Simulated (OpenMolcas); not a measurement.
# W³⁺ among point charges: CASSCF and CASPT2 levels and susceptibility, part 2 of 2

How does a field of 3 point charges split the states of W³⁺, and what χT follows?

OpenMolcas 26.06; ANO-RCC-VTZP, DKH2, active space 3 electrons in 5 orbitals (5d), orbitals: per spin and parity. Surroundings: 3 point charges of -1.5 e arranged as a planar triangle (D3h), 1.89 Å from the ion. The steps go on from the part before.

### 5 RASSI: spin-orbit coupling between the states

Contents of a.inp:

```
&RASSI
NrOfJobIphs=2 10 40
1 2 3 4 5 6 7 8 9 10
1 2 3 4 5 6 7 8 9 10 11 12 13 14 15 16 17 18 19 20 21 22 23 24 25 26 27
28 29 30 31 32 33 34 35 36 37 38 39 40
IphNames
JOB001
JOB002
EJob
SpinOrbit
DIPRint=1.0
SOCoupling=1000.0
Subsets=2
Property=9
'ANGMOM' 1 'ANGMOM' 2 'ANGMOM' 3 'MLTPL  1' 1 'MLTPL  1' 2 'MLTPL  1' 3
'AMFI' 1 'AMFI' 2 'AMFI' 3
SOProperty=3
'ANGMOM' 1 'ANGMOM' 2 'ANGMOM' 3
```

What it wrote:

```text
SPIN-FREE ENERGIES:
  (Shifted by EMIN (a.u.) =     -16129.5848079018)

 SF State       Relative EMIN(au)   Rel lowest level(eV)    D:o, cm**(-1)      L_eff

     1             0.0000000000        0.0000000000              0.0000         1.8
     2             0.0403920738        1.0991243209           8865.0355         2.9
     3             0.0412293383        1.1219074502           9048.7938         2.9
     4             0.0571207166        1.5543338810          12536.5482         2.5
     5             0.0571207166        1.5543338810          12536.5482         2.5
    11             0.0579779645        1.5776607862          12724.6924         3.9
    12             0.0579779645        1.5776607862          12724.6924         3.9
    13             0.0615037184        1.6736014365          13498.5059         3.0
    14             0.0615037184        1.6736014365          13498.5059         3.0
    15             0.0621534084        1.6912804032          13641.0964         4.3
     6             0.0772171423        2.1011854846          16947.2038         2.8
     7             0.0772171423        2.1011854846          16947.2038         2.8
    16             0.0802815364        2.1845718947          17619.7606         2.0
    17             0.0802815364        2.1845718947          17619.7606         2.0
    18             0.0880493223        2.3959441167          19324.5925         4.3
    19             0.0880493223        2.3959441167          19324.5925         4.3
    20             0.0909763995        2.4755939463          19967.0117         3.4
    21             0.0925847771        2.5193601299          20320.0098         3.6
    22             0.0934315131        2.5424009912          20505.8469         3.6
    23             0.1067011709        2.9034867750          23418.2002         3.3
    24             0.1067011709        2.9034867750          23418.2002         3.3
    25             0.1235427237        3.3617687722          27114.4937         4.5
    26             0.1258034675        3.4232867449          27610.6697         4.5
     8             0.1324155647        3.6032110773          29061.8573         2.3
    27             0.1325817889        3.6077342657          29098.3392         3.9
    28             0.1325817889        3.6077342657          29098.3392         3.9
    29             0.1385287340        3.7695588871          30403.5428         3.1
    30             0.1385287340        3.7695588871          30403.5428         3.1
    31             0.1389599756        3.7812935699          30498.1894         1.0
    32             0.1452011373        3.9511242316          31867.9661         3.1
    33             0.1452011373        3.9511242316          31867.9661         3.1
    34             0.1553429518        4.2270970618          34093.8371         2.1
    35             0.1781093972        4.8466036025          39090.4943         4.6
    36             0.1781093972        4.8466036025          39090.4943         4.6
    10             0.1845300552        5.0213186047          40499.6658         1.5
     9             0.1845300552        5.0213186047          40499.6658         1.5
    37             0.1986039113        5.4042877409          43588.5202         3.2
    38             0.2036070959        5.5404313286          44686.5923         2.9
    39             0.2036070959        5.5404313286          44686.5923         2.9
    40             0.2229153984        6.0658370066          48924.2749         4.8
Eigenvalues of complex Hamiltonian:
   -----------------------------------
  (Shifted by EMIN (a.u.) =     -16129.5848079018)

 SO State       Relative EMIN(au)   Rel lowest level(eV)    D:o, cm**(-1)     J-value

     1            -0.0070814977        0.0000000000              0.0000         1.8
     2            -0.0070814977        0.0000000000              0.0000         1.8
     3            -0.0057480174        0.0362858456            292.6651         2.0
     4            -0.0057480174        0.0362858456            292.6651         2.0
     5             0.0129784585        0.5458592145           4402.6515         1.4
     6             0.0129784585        0.5458592145           4402.6515         1.4
     7             0.0282075867        0.9602649061           7745.0588         1.8
     8             0.0282075867        0.9602649061           7745.0588         1.8
     9             0.0404586567        1.2936335034          10433.8579         2.9
    10             0.0404586567        1.2936335034          10433.8579         2.9
    11             0.0431535882        1.3669663258          11025.3270         1.8
    12             0.0431535882        1.3669663258          11025.3270         1.8
    13             0.0460573167        1.4459808033          11662.6217         2.8
    14             0.0460573167        1.4459808033          11662.6217         2.8
    15             0.0485586773        1.5140462920          12211.6069         2.4
    16             0.0485586773        1.5140462920          12211.6069         2.4
    17             0.0494469061        1.5382162273          12406.5506         3.0
    18             0.0494469061        1.5382162273          12406.5506         3.0
    19             0.0501517789        1.5573967957          12561.2523         3.1
    20             0.0501517789        1.5573967957          12561.2523         3.1
    21             0.0558305989        1.7119253597          13807.6092         1.6
    22             0.0558305989        1.7119253597          13807.6092         1.6
    23             0.0562246739        1.7226486870          13894.0987         2.3
    24             0.0562246739        1.7226486870          13894.0987         2.3
    25             0.0598199871        1.8204821418          14683.1787         3.6
    26             0.0598199871        1.8204821418          14683.1787         3.6
    27             0.0611252061        1.8559989595          14969.6412         2.7
    28             0.0611252061        1.8559989595          14969.6412         2.7
    29             0.0617077987        1.8718521129          15097.5055         2.8
    30             0.0617077987        1.8718521129          15097.5055         2.8
    31             0.0679997429        2.0430646362          16478.4276         4.1
    32             0.0679997429        2.0430646362          16478.4276         4.1
    33             0.0729642496        2.1781557470          17568.0109         3.6
    34             0.0729642496        2.1781557470          17568.0109         3.6
    35             0.0803924396        2.3802870932          19198.3101         3.0
    36             0.0803924396        2.3802870932          19198.3101         3.0
    37             0.0814951570        2.4102935624          19440.3286         3.4
    38             0.0814951570        2.4102935624          19440.3286         3.4
    39             0.0815479931        2.4117313058          19451.9248         2.5
    40             0.0815479931        2.4117313058          19451.9248         2.5
    41             0.0843139848        2.4869977745          20058.9898         2.6
Weights of the five most important spin-orbit-free states for each spin-orbit state.

 SO State  Total energy (au)           Spin-free states, spin, and weights
 -------------------------------------------------------------------------------------------------------
    1        -0.007081       1 1.5  0.8806   17 0.5  0.0294   16 0.5  0.0294    4 1.5  0.0137    5 1.5  0.0137
    2        -0.007081       1 1.5  0.8806   17 0.5  0.0294   16 0.5  0.0294    4 1.5  0.0137    5 1.5  0.0137
    3        -0.005748       1 1.5  0.9145    5 1.5  0.0262    4 1.5  0.0262   16 0.5  0.0079   17 0.5  0.0079
    4        -0.005748       1 1.5  0.9145    5 1.5  0.0262    4 1.5  0.0262   16 0.5  0.0079   17 0.5  0.0079
    5         0.012978       2 1.5  0.4102    3 1.5  0.3941   13 0.5  0.0590   14 0.5  0.0590    1 1.5  0.0282
    6         0.012978       2 1.5  0.4102    3 1.5  0.3941   13 0.5  0.0590   14 0.5  0.0590    1 1.5  0.0282
    7         0.028208       2 1.5  0.4536    3 1.5  0.4076   14 0.5  0.0371   13 0.5  0.0371   22 0.5  0.0147
    8         0.028208       2 1.5  0.4536    3 1.5  0.4076   14 0.5  0.0371   13 0.5  0.0371   22 0.5  0.0147
    9         0.040459       5 1.5  0.1845    4 1.5  0.1845   12 0.5  0.1481   11 0.5  0.1481   15 0.5  0.0787
   10         0.040459       5 1.5  0.1845    4 1.5  0.1845   12 0.5  0.1481   11 0.5  0.1481   15 0.5  0.0787
   11         0.043154       3 1.5  0.4923    2 1.5  0.4509   21 0.5  0.0120   22 0.5  0.0097   28 0.5  0.0082
   12         0.043154       3 1.5  0.4923    2 1.5  0.4509   21 0.5  0.0120   22 0.5  0.0097   28 0.5  0.0082
```

Time for these steps: 25 s (1 thread of Arm Neoverse V1, shared host).

Spin-free states, with their symmetry labels:

```csv
state,degeneracy,E (cm-1),free-ion L (%)
4A2,1,0,P (62)
4A1,1,8865,F (100)
4A2,1,9049,F (100)
4E,2,12537,F (77)
2E,2,12725,H (57)
2E,2,13499,F (40)
2A2,1,13641,H (78)
4E,2,16947,F (100)
2E,2,17620,D (45)
2E,2,19325,H (59)
2A1,1,19967,G (74)
2A1,1,20320,G (80)
2A2,1,20506,G (80)
2E,2,23418,G (66)
2A1,1,27114,H (89)
2A2,1,27611,H (89)
4A2,1,29062,F (62)
2E,2,29098,G (88)
2E,2,30404,D (33)
2A2,1,30498,P (99)
2E,2,31868,D (48)
2A1,1,34094,D (93)
2E,2,39090,H (88)
4E,2,40500,P (77)
```

With spin-orbit coupling:

```json
{"E (cm-1)": "0.0", "Degeneracy": "2", "Label": "E3/2", "2S+1": "4", "g": "0.00 0.00 5.70"}
{"E (cm-1)": "292.7", "Degeneracy": "2", "Label": "E1/2", "2S+1": "4", "g": "1.93 3.07 3.07"}
{"E (cm-1)": "4403", "Degeneracy": "2", "Label": "E3/2", "2S+1": "4", "g": "0.00 0.00 0.39"}
{"E (cm-1)": "7745", "Degeneracy": "2", "Label": "E1/2", "2S+1": "4", "g": "0.18 0.18 4.09"}
{"E (cm-1)": "10434", "Degeneracy": "2", "Label": "E1/2", "2S+1": "4", "g": "0.17 2.20 2.20"}
{"E (cm-1)": "11025", "Degeneracy": "2", "Label": "E1/2", "2S+1": "4", "g": "0.16 0.16 7.85"}
{"E (cm-1)": "11663", "Degeneracy": "2", "Label": "E1/2", "2S+1": "4", "g": "1.14 1.14 3.58"}
{"E (cm-1)": "12212", "Degeneracy": "2", "Label": "E3/2", "2S+1": "4", "g": "0.00 0.00 3.45"}
{"E (cm-1)": "12407", "Degeneracy": "2", "Label": "", "2S+1": "2", "g": "0.02 2.03 2.03"}
{"E (cm-1)": "12561", "Degeneracy": "2", "Label": "E3/2", "2S+1": "2", "g": "0.00 0.00 2.73"}
{"E (cm-1)": "13808", "Degeneracy": "2", "Label": "E3/2", "2S+1": "4", "g": "0.00 0.00 11.77"}
{"E (cm-1)": "13894", "Degeneracy": "2", "Label": "E1/2", "2S+1": "4", "g": "0.01 0.01 7.23"}
{"E (cm-1)": "14683", "Degeneracy": "2", "Label": "E1/2", "2S+1": "4", "g": "0.06 0.26 0.26"}
{"E (cm-1)": "14970", "Degeneracy": "2", "Label": "E1/2", "2S+1": "2", "g": "0.00 0.00 5.68"}
{"E (cm-1)": "15098", "Degeneracy": "2", "Label": "E3/2", "2S+1": "2", "g": "0.00 0.00 2.95"}
{"E (cm-1)": "16478", "Degeneracy": "2", "Label": "", "2S+1": "2", "g": "0.68 3.72 3.72"}
{"E (cm-1)": "17568", "Degeneracy": "2", "Label": "E3/2", "2S+1": "4", "g": "0.00 0.00 2.66"}
{"E (cm-1)": "19198", "Degeneracy": "2", "Label": "E1/2", "2S+1": "4", "g": "0.46 0.46 5.54"}
{"E (cm-1)": "19440", "Degeneracy": "2", "Label": "E3/2", "2S+1": "2", "g": "0.00 0.00 2.73"}
{"E (cm-1)": "19452", "Degeneracy": "2", "Label": "E1/2", "2S+1": "4", "g": "0.56 0.56 9.07"}
{"E (cm-1)": "20059", "Degeneracy": "2", "Label": "", "2S+1": "2", "g": "0.45 1.23 1.23"}
{"E (cm-1)": "20378", "Degeneracy": "2", "Label": "E1/2", "2S+1": "2", "g": "0.11 0.11 4.92"}
{"E (cm-1)": "21401", "Degeneracy": "2", "Label": "E3/2", "2S+1": "2", "g": "0.00 0.00 2.91"}
{"E (cm-1)": "23063", "Degeneracy": "2", "Label": "E1/2", "2S+1": "2", "g": "0.07 0.07 0.79"}
```

The table of states holds 24 of 33 computed; the rest, higher up, is left out. Labels of spin-orbit levels are those of the rotation subgroup (D3 for D3h). Principal g values are given for doublets only; a zero marks a field direction without first-order Zeeman splitting.

Powder χT (cm³ K/mol): 1.02 at 2 K, 1.02 at 5 K, 1.04 at 10 K, 1.06 at 20 K, 1.12 at 50 K, 1.21 at 100 K, 1.27 at 150 K, 1.31 at 200 K, 1.32 at 250 K, 1.34 at 300 K.

Orbitals of the lowest block (energies include the constant potential of the surroundings):

```csv
shell,space,energy (hartree),mean occupation,⟨r²⟩ (bohr²)
1s,inactive,-2563.4771,2.000,0.000431
2s,inactive,-447.8215,2.000,0.00704
2p,inactive,-393.1610,6.000,0.00582
3s,inactive,-105.3221,2.000,0.0460
3p,inactive,-88.7330,6.000,0.0466
3d,inactive,-68.8595,10.000,0.0390
4s,inactive,-22.8040,2.000,0.229
4p,inactive,-17.2329,6.000,0.259
4d,inactive,-9.8824,10.000,0.304
4f,inactive,-1.7003,14.000,0.448
5s,inactive,-3.2862,2.000,1.31
5p,inactive,-1.7743,6.000,1.72
5d,RAS2,,3.000,4.04
```

### 6 CASPT2: IPEA 0.25, imaginary shift 0.1 (closed shells correlated: 4f 5s 5p)

Contents of a.inp:

```
>>> COPY JOB001 $Project.JobIph
&CASPT2
Multistate=10 1 2 3 4 5 6 7 8 9 10
NoMult
Frozen=23
IPEA=0.25
Imaginary=0.1
MaxIter=60
WThr=0.0 0.3 0.05
PrWF=0.5
NoMix
>>> COPY JOB002 $Project.JobIph
&CASPT2
Multistate=40 1 2 3 4 5 6 7 8 9 10 11 12 13 14 15 16 17 18 19 20 21 22
23 24 25 26 27 28 29 30 31 32 33 34 35 36 37 38 39 40
NoMult
Frozen=23
IPEA=0.25
Imaginary=0.1
MaxIter=60
WThr=0.0 0.3 0.05
PrWF=0.5
NoMix
```

What it wrote:

```text
Orbital specifications:
      -----------------------

      Symmetry species                           1
                                                 a
      Frozen orbitals                           23
      Inactive orbitals                         11
      Active orbitals                            5
      Secondary orbitals                        65
      Deleted orbitals                           0
      Number of basis functions                104
Type of calculation                        SS-CASPT2
      Fock operator                              state-specific
      IPEA shift                                 0.25
      Real shift                                 0.00
      Imaginary shift                            0.10
      The input orbitals will be transformed to quasi-canonical
Reference energy:      -16129.5848079018
      E2 (Non-variational):      -1.1125746537
      Shift correction:          -0.0001849375
      E2 (Variational):          -1.1127595912
      Total energy:          -16130.6975674930
      Residual norm:              0.0000006252
      Reference weight:           0.90448
      Contributions to the CASPT2 correlation energy
      Active & Virtual Only:         -0.0179596317
      One Inactive Excited:          -0.1579498288
      Two Inactive Excited:          -0.9366651932
Reference energy:      -16129.5444158281
      E2 (Non-variational):      -1.1113639236
      Shift correction:          -0.0002258677
      E2 (Variational):          -1.1115897914
      Total energy:          -16130.6560056194
      Residual norm:              0.0000007856
      Reference weight:           0.90360
      Contributions to the CASPT2 correlation energy
      Active & Virtual Only:         -0.0151018599
      One Inactive Excited:          -0.1607158631
      Two Inactive Excited:          -0.9355462006
::    CASPT2 Root  1     Total energy: -16130.69756749
::    CASPT2 Root  2     Total energy: -16130.65600562
::    CASPT2 Root  3     Total energy: -16130.65561530
::    CASPT2 Root  4     Total energy: -16130.64233234
::    CASPT2 Root  5     Total energy: -16130.64232894
::    CASPT2 Root  6     Total energy: -16130.61591018
::    CASPT2 Root  7     Total energy: -16130.61590186
::    CASPT2 Root  8     Total energy: -16130.56665985
::    CASPT2 Root  9     Total energy: -16130.51716885
::    CASPT2 Root 10     Total energy: -16130.51717061
Orbital specifications:
      -----------------------

      Symmetry species                           1
                                                 a
      Frozen orbitals                           23
      Inactive orbitals                         11
      Active orbitals                            5
      Secondary orbitals                        65
      Deleted orbitals                           0
      Number of basis functions                104
Type of calculation                        SS-CASPT2
      Fock operator                              state-specific
      IPEA shift                                 0.25
      Real shift                                 0.00
      Imaginary shift                            0.10
      The input orbitals will be transformed to quasi-canonical
Reference energy:      -16129.5268299373
      E2 (Non-variational):      -1.1256297549
      Shift correction:          -0.0002938726
      E2 (Variational):          -1.1259236274
      Total energy:          -16130.6527535648
      Residual norm:              0.0000007079
      Reference weight:           0.89632
      Contributions to the CASPT2 correlation energy
      Active & Virtual Only:         -0.0304628106
      One Inactive Excited:          -0.1555467367
      Two Inactive Excited:          -0.9396202075
Reference energy:      -16129.5268299373
      E2 (Non-variational):      -1.1256289188
      Shift correction:          -0.0002938268
      E2 (Variational):          -1.1259227456
      Total energy:          -16130.6527526829
      Residual norm:              0.0000007067
      Reference weight:           0.89632
      Contributions to the CASPT2 correlation energy
      Active & Virtual Only:         -0.0304606990
      One Inactive Excited:          -0.1555480219
      Two Inactive Excited:          -0.9396201979
::    CASPT2 Root  1     Total energy: -16130.65275356
::    CASPT2 Root  2     Total energy: -16130.65275268
::    CASPT2 Root  3     Total energy: -16130.64655592
::    CASPT2 Root  4     Total energy: -16130.64686907
::    CASPT2 Root  5     Total energy: -16130.64480788
::    CASPT2 Root  6     Total energy: -16130.62763872
::    CASPT2 Root  7     Total energy: -16130.62763583
::    CASPT2 Root  8     Total energy: -16130.61977565
::    CASPT2 Root  9     Total energy: -16130.62017920
::    CASPT2 Root 10     Total energy: -16130.61889810
::    CASPT2 Root 11     Total energy: -16130.61313288
::    CASPT2 Root 12     Total energy: -16130.61260895
::    CASPT2 Root 13     Total energy: -16130.60424700
::    CASPT2 Root 14     Total energy: -16130.60433714
::    CASPT2 Root 15     Total energy: -16130.58337304
::    CASPT2 Root 16     Total energy: -16130.58217883
::    CASPT2 Root 17     Total energy: -16130.56982011
::    CASPT2 Root 18     Total energy: -16130.56981394
::    CASPT2 Root 19     Total energy: -16130.57880898
::    CASPT2 Root 20     Total energy: -16130.57881680
::    CASPT2 Root 21     Total energy: -16130.57103588
::    CASPT2 Root 22     Total energy: -16130.56024518
::    CASPT2 Root 23     Total energy: -16130.56029514
::    CASPT2 Root 24     Total energy: -16130.55718999
::    CASPT2 Root 25     Total energy: -16130.52768183
::    CASPT2 Root 26     Total energy: -16130.52774236
::    CASPT2 Root 27     Total energy: -16130.51528259
::    CASPT2 Root 28     Total energy: -16130.51378240
::    CASPT2 Root 29     Total energy: -16130.51399652
::    CASPT2 Root 30     Total energy: -16130.48249682
```

This run took 82 s in all on 1 thread of Arm Neoverse V1, shared host.

SS-CASPT2: lowest energy less the reference's lowest, -1.1128 hartree; reference weights 0.885 to 0.907.

Spin-free states, with their symmetry labels:

```csv
state,degeneracy,E (cm-1),free-ion L (%)
4A2,1,0,P (62)
4A1,1,9122,F (100)
4A2,1,9207,F (100)
2E,2,9836,H (57)
2E,2,11161,F (40)
2A2,1,11579,H (78)
4E,2,12123,F (77)
2E,2,15348,D (45)
2E,2,17029,H (59)
2A1,1,17266,G (74)
4E,2,17923,F (100)
2A1,1,18531,G (80)
2A2,1,18646,G (80)
2E,2,20472,G (66)
2A1,1,25063,H (89)
2A2,1,25325,H (89)
2E,2,26064,D (33)
2A2,1,27770,P (99)
2E,2,28038,G (88)
4A2,1,28731,F (62)
2E,2,30133,D (48)
2A1,1,30809,D (93)
2E,2,37279,H (88)
4E,2,39593,P (77)
```

With spin-orbit coupling:

| E (cm-1) | Degeneracy | Label | 2S+1 | g |
| --- | --- | --- | --- | --- |
| 0 | 2 | E3/2 | 4 | 0.00 0.00 5.59 |
| 420 | 2 | E1/2 | 4 | 1.91 3.03 3.03 |
| 4400 | 2 | E3/2 | 4 | 0.00 0.00 0.67 |
| 7850 | 2 | E1/2 | 4 | 0.07 0.07 4.25 |
| 8730 | 2 |  | 2 | 0.44 3.07 3.07 |
| 10540 | 2 | E3/2 | 2 | 0.00 0.00 3.02 |
| 11040 | 2 | E1/2 | 4 | 0.55 0.55 2.97 |
| 11400 | 2 | E1/2 | 4 | 0.07 0.07 7.84 |
| 11800 | 2 | E3/2 | 4 | 0.00 0.00 3.36 |
| 11810 | 2 | E1/2 | 4 | 0.12 0.17 0.17 |
| 13030 | 2 | E1/2 | 2 | 0.00 0.00 6.02 |
| 13290 | 2 | E3/2 | 2 | 0.00 0.00 2.78 |
| 13370 | 2 | E1/2 | 2 | 1.26 1.93 1.93 |
| 14010 | 2 | E1/2 | 4 | 0.00 0.00 6.66 |
| 14200 | 2 | E3/2 | 4 | 0.00 0.00 11.76 |
| 15490 | 2 | E1/2 | 2 | 0.18 1.38 1.38 |
| 16760 | 2 | E3/2 | 2 | 0.00 0.00 2.53 |
| 17800 | 2 | E3/2 | 2 | 0.00 0.00 3.16 |
| 18220 | 2 | E1/2 | 2 | 0.07 0.07 4.84 |
| 18750 | 2 | E1/2 | 2 | 0.39 1.04 1.04 |
| 19450 | 2 | E1/2 | 2 | 0.11 0.11 8.69 |
| 19950 | 2 | E1/2 | 4 | 0.04 0.04 5.77 |
| 20410 | 2 | E3/2 | 4 | 0.00 0.00 2.56 |
| 20970 | 2 | E1/2 | 2 | 0.15 0.15 0.27 |

Powder χT (cm³ K/mol): 0.98 at 2 K, 0.98 at 5 K, 0.99 at 10 K, 1.00 at 20 K, 1.04 at 50 K, 1.11 at 100 K, 1.17 at 150 K, 1.21 at 200 K, 1.24 at 250 K, 1.26 at 300 K.

### 7 The methods side by side

A. CASSCF
B. SS-CASPT2, IPEA 0.25, imaginary shift 0.1 (closed shells correlated: 4f 5s 5p)

```csv
method,ground state,first state of that spin (cm-1),first gap with spin-orbit (cm-1),χT at 300 K
A,4A2,4A1 8865,292.7,1.34
B,4A2,4A1 9122,419.3,1.26
```

### 8 Outcome

The summary covers parts 1 to 2.

| quantity | value |
| --- | --- |
| method | SS-CASPT2, IPEA 0.25, imaginary shift 0.1 (closed shells correlated: 4f 5s 5p) |
| spin-free ground state | 4A2, 1-fold in its orbital part |
| first state of the same spin within the active space | 4A1 at 9120 cm⁻¹ |
| lowest level | 2-fold E3/2, g = 0.00, 0.00, 5.59 |
| next level | 419.3 cm⁻¹ |
| χT at 300 K | 1.26 cm³ K/mol |
| effective moment at 300 K | 3.18 μB |

Cost by method:

```csv
method,time of its own steps,time with the reference
A. CASSCF,25 s,25 s
"B. SS-CASPT2, IPEA 0.25, imaginary shift 0.1, +4f 5s 5p",82 s,1.8 min
```

Times are of one thread on a shared host.

**Reading.** The spin-free ground state (4A2) comes to 62 % from free-ion P terms and keeps the highest spin of the shell. χT at 300 K is 1.26, against 1.88 cm³ K/mol for the spin alone, so spin-orbit coupling lowers it. CASPT2 does not keep the components of a term degenerate, and the means are used. The field of point charges can differ much from that of real complexes. Point charges carry no covalency, so the field is a model and not that of real ligands.
